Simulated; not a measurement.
**C₂H₅AlO: trial inputs and their diagnosis**

Aim: try 3 inputs for C₂H₅AlO as typed, read how each ends, and find what has to change.

The runs use an electronic-structure code, Gaussian basis; the settings change from run to run.

**1. The geometry**

An earlier PBE0-D4 in a triple-zeta def2 set relaxation fixed the geometry.

SMILES `[CH3][Al]1[CH2][O]1`, 9 atoms, charge 0, spin multiplicity 1.

Atoms are counted from 1 here; the program's logs count them from 0.

Bond lengths: C1–Al2 1.934 Å, C1–H5 1.093 Å, C1–H6 1.091 Å, C1–H7 1.094 Å, Al2–C3 1.883 Å, Al2–O4 1.707 Å, C3–O4 1.488 Å, C3–H8 1.091 Å, C3–H9 1.091 Å. Angles: Al2–C1–H5 110.3°, Al2–C1–H6 112.2°, Al2–C1–H7 110.1°, H5–C1–H6 108.5°, H5–C1–H7 107.6°, H6–C1–H7 108.1°, C1–Al2–C3 171.7°, C1–Al2–O4 139.6°, C3–Al2–O4 48.7°, Al2–C3–O4 59.5°, Al2–C3–H8 123.8°, Al2–C3–H9 123.8°, O4–C3–H8 112.4°, O4–C3–H9 112.4°, H8–C3–H9 110.7°, Al2–O4–C3 71.8°.

Geometry (Å):

```xyz
9
C2H5AlO
C    -0.6709    1.3202   -1.0815
Al    0.0513   -0.0767    0.0442
C     0.6787   -1.2802    1.3493
O     0.7893   -1.6095   -0.0979
H     0.0397    1.5750   -1.8721
H    -0.9002    2.2260   -0.5175
H    -1.5912    0.9768   -1.5621
H     0.0385   -1.9805    1.8877
H     1.6532   -1.1974    1.8328
```

**2. Input 1**

Contents of in.yaml:

```yaml
crystal:
  periodic: [false, false, false]
  atoms:
    - {symbol: C, position_ang: [-0.670851, 1.320193, -1.081511]}
    - {symbol: Al, position_ang: [0.051345, -0.076663, 0.044160]}
    - {symbol: C, position_ang: [0.678725, -1.280205, 1.349332]}
    - {symbol: O, position_ang: [0.789341, -1.609532, -0.097895]}
    - {symbol: H, position_ang: [0.039713, 1.575000, -1.872095]}
    - {symbol: H, position_ang: [-0.900203, 2.225968, -0.517471]}
    - {symbol: H, position_ang: [-1.591178, 0.976783, -1.562074]}
    - {symbol: H, position_ang: [0.038540, -1.980490, 1.887682]}
    - {symbol: H, position_ang: [1.653168, -1.197355, 1.832773]}
basis:
  gaussian: {orbitals: def2-SVPD, final_grid: {core_spheres: 1, valence_spheres: 1, degree: 3}}
hamiltonian: {xc: {name: r2SCAN}}
accuracy: high
output: {forces: true}
```

Started as:

```
dft run in.yaml --threads 2 --pin off --events-out ev --progress --plain --max-ram 4352MiB
```

Output (excerpt; [...] marks lines left out):

```text
Functional definition: r2SCAN
  name "r2SCAN"
  cite "Furness, Kaplan, Ning, Perdew & Sun, J. Phys. Chem. Lett. 11, 8208 (2020) doi:10.1021/acs.jpclett.0c02405"
  cite "Furness, Kaplan, Ning, Perdew & Sun, J. Phys. Chem. Lett. 11, 9248 (2020) doi:10.1021/acs.jpclett.0c03077"
  parent r2scan
[...]
2536 factors; integrals over basis functions are off by at most 3.6e-9 eV
[...]
mean field -10824.73224633 eV, -397.8015727857 hartree, gradient 2.4e-8 eV, S^2 0.000000; 6 other end points of the search recorded, 0 dependent functions left out
[...]
reference -10824.73224637 eV, -397.8015727872 hartree; 19, 19 occupied and 108, 108 virtual orbitals, 2536 factors
Total energy: -10824.73224637 eV, -397.8015727872 hartree
Atom 0 at    -0.670851     1.320193    -1.081511 Å, force   -10.438550   -25.919037   -82.688325 eV/Å
Atom 1 at     0.051345    -0.076663     0.044160 Å, force    -9.867299    20.257997    -4.096794 eV/Å
Atom 2 at     0.678725    -1.280205     1.349332 Å, force    -4.652800    11.334618   -32.121927 eV/Å
Atom 3 at     0.789341    -1.609532    -0.097895 Å, force    -6.606207    14.828718    32.111198 eV/Å
Atom 4 at     0.039713     1.575000    -1.872095 Å, force     0.712238     0.345533     4.334129 eV/Å
Atom 5 at    -0.900203     2.225968    -0.517471 Å, force    24.157987   -18.323597    77.180943 eV/Å
Atom 6 at    -1.591178     0.976783    -1.562074 Å, force     7.358278    -5.808511     6.236648 eV/Å
Atom 7 at     0.038540    -1.980490     1.887682 Å, force     7.422721     5.187410    -0.674561 eV/Å
Atom 8 at     1.653168    -1.197355     1.832773 Å, force    -8.086367    -1.903132    -0.281310 eV/Å
Dipole moment:     0.124106    -0.085245     0.259276 e Å
```

Run time: 13 s. Hardware: 2 threads of Arm Neoverse V2, shared host.

What is wrong: It ended without an error, which proves nothing about the input. The integration grid is far too coarse. Its energy carries the error of the grid. Cure: drop final_grid and take the default grid.

**3. Input 2**

Contents of in.yaml:

```yaml
crystal:
  periodic: [false, false, false]
  atoms:
    - {symbol: C, position_ang: [-0.538670, 1.280933, -1.212095]}
    - {symbol: Al, position_ang: [0.077068, -0.009077, -0.228245]}
    - {symbol: C, position_ang: [0.666682, -1.171485, 1.368672]}
    - {symbol: O, position_ang: [0.912611, -1.633027, -0.278549]}
    - {symbol: H, position_ang: [-0.230074, 1.444332, -1.865120]}
    - {symbol: H, position_ang: [-0.878197, 2.400991, -0.682004]}
    - {symbol: H, position_ang: [-1.696988, 1.001072, -1.611886]}
    - {symbol: H, position_ang: [-0.126100, -1.965224, 1.553545]}
    - {symbol: H, position_ang: [1.743193, -1.026204, 1.834509]}
basis:
  gaussian: {orbitals: aug-pcseg-2}
hamiltonian: {xc: {name: SVWN5}}
relax: {f_tol: 0.0001, max_steps: 3}
output: {forces: true}
```

Same command.

Output:

```text
Functional definition: SVWN5
  name "SVWN5"
  cite "Dirac, Proc. Camb. Phil. Soc. 26, 376 (1930) doi:10.1017/S0305004100016108"
  cite "Slater, Phys. Rev. 81, 385 (1951) doi:10.1103/PhysRev.81.385"
  cite "Vosko, Wilk & Nusair, Can. J. Phys. 58, 1200 (1980) doi:10.1139/p80-159"
  exchange = slater_x
  correlation = vwn5_c
1220 factors; their error is unknown
mean field evaluation 1: about -10704.1187 eV, gradient 1.1e2 eV
mean field evaluation 2: about -10516.5829 eV, gradient 2.3e2 eV
mean field evaluation 4: about -10730.3946 eV, gradient 1.4e1 eV
mean field evaluation 8: about -10731.1911 eV, gradient 6.2e-1 eV
mean field evaluation 16: about -10731.1465 eV, gradient 1.1e-3 eV
mean field -10731.14651079 eV, -394.3623604390 hartree, gradient 1.2e-5 eV, S^2 0.000000; 0 other end points of the search recorded, 0 dependent functions left out
the calculation of the forces begins
reference -10731.14657699 eV, -394.3623628719 hartree; 19, 19 occupied and 284, 284 virtual orbitals, 1220 factors
relax step   1: F+E_penalty+E_count = -10731.14651079 eV  Δ(F+E_penalty+E_count) = +0.000e0 eV  max|allowed force component| = 3.189e1 eV/Å  Δτ_max = 0.0000 Å  (36 SCF iters, accepted)
these checks for a lower state are left out or cut short: starts, cluster_reference, orbital_swaps, neighbouring_geometries, increment
1220 factors; their error is unknown
mean field -10736.83397016 eV, -394.5713707160 hartree, gradient 7.6e-6 eV, S^2 0.000000; 0 other end points of the search recorded, 0 dependent functions left out
the calculation of the forces begins
reference -10736.83403525 eV, -394.5713731080 hartree; 19, 19 occupied and 284, 284 virtual orbitals, 1220 factors
relax step   2: F+E_penalty+E_count = -10736.83397016 eV  Δ(F+E_penalty+E_count) = -5.687e0 eV  max|allowed force component| = 4.515e0 eV/Å  Δτ_max = 0.1930 Å  (41 SCF iters, accepted)
these checks for a lower state are left out or cut short: starts, cluster_reference, orbital_swaps, neighbouring_geometries, increment
1220 factors; their error is unknown
mean field evaluation 32: about -10737.3819 eV, gradient 1.1e1 eV
mean field -10737.60461879 eV, -394.5996915308 hartree, gradient 2.6e-5 eV, S^2 0.000000; 0 other end points of the search recorded, 0 dependent functions left out
the calculation of the forces begins
reference -10737.60468398 eV, -394.5996939264 hartree; 19, 19 occupied and 284, 284 virtual orbitals, 1220 factors
relax step   3: F+E_penalty+E_count = -10737.60461879 eV  Δ(F+E_penalty+E_count) = -7.706e-1 eV  max|allowed force component| = 1.348e0 eV/Å  Δτ_max = 0.1301 Å  (41 SCF iters, accepted)
Error: geometry relaxation did not converge after 3 steps: max|allowed force component| = 1.35e0 eV/Å (threshold 1.0e-4). Raise `relax.max_steps` over both its present limit and 3, loosen `relax.f_tol`, or start from a geometry closer to equilibrium. Where this run's directory can be resumed (`checkpoint.write`), a resume goes on for up to `relax.max_steps` more
```

Wall time 10 s (2 threads of Arm Neoverse V2, shared host).

**Diagnosis.** It stopped unconverged. The relaxation is allowed too few steps for its threshold. The start was also shaken off the relaxed geometry, so there is far to go. Its coordinates are also moved off the relaxed structure. Fix: raise relax.max_steps.

**4. Input 3**

Contents of in.yaml:

```yaml
crystal:
  periodic: [false, false, false]
  atoms:
    - {symbol: C, position_ang: [-0.670851, 1.320193, -1.081511]}
    - {symbol: Al, position_ang: [0.051345, -0.076663, 0.044160]}
    - {symbol: C, position_ang: [0.678725, -1.280205, 1.349332]}
    - {symbol: O, position_ang: [0.789341, -1.609532, -0.097895]}
    - {symbol: H, position_ang: [0.039713, 1.575000, -1.872095]}
    - {symbol: H, position_ang: [-0.900203, 2.225968, -0.517471]}
    - {symbol: H, position_ang: [-1.591178, 0.976783, -1.562074]}
    - {symbol: H, position_ang: [0.038540, -1.980490, 1.887682]}
    - {symbol: H, position_ang: [1.653168, -1.197355, 1.832773]}
basis:
  gaussian: {orbitals: aug-cc-pVTZ, fitting: {mean_field: def2-universal-jkfit}}
total_charge: -1
magnetization: {spin_polarized: true, initial_magnetization: 1}
hamiltonian: {xc: {name: HF}, dispersion: rvv10}
output: {forces: true}
```

Launched as before.

Output:

```text
Error: inconsistent input (hamiltonian.dispersion, hamiltonian.xc): `dispersion: rvv10` has no transferable b for PBE exchange — Sabatini et al. (2013) fitted b=6.3 to rPW86, and the PBE refits of Peng & Perdew (2017) are task-dependent (b=6.6 S22 / b=10.0 layered). Use `xc: {exchange: rpw86, correlation: pbe}` for the original rVV10 or `xc: r2scan` for the r²SCAN+rVV10 pairing
```

Wall time 0.05 s (2 threads of Arm Neoverse V2, shared host).

What is wrong: The program refused the input. The dispersion term doesn't go with the functional. It also asks for charge -1 and multiplicity 2, another species or state than the molecule above. Cure: leave the dispersion key out, or pick one that has parameters for this functional, and set charge and spin to those of the species named.

**5. Summary**

| input | level | ended | cause | time |
| --- | --- | --- | --- | --- |
| 1 | r2SCAN/def2-SVPD | converged | the integration grid is far too coarse | 13 s |
| 2 | SVWN5/aug-pcseg-2 | not converged | the relaxation is allowed too few steps for its threshold | 10 s |
| 3 | HF/aug-cc-pVTZ | refused | the dispersion term doesn't go with the functional | 0.05 s |

In words: 1 converged, 1 not converged, 1 refused. A refusal costs next to no computing time. The dangerous case is the input that converges on a wrong geometry, charge, spin, basis or grid: often only a look at the input shows it.
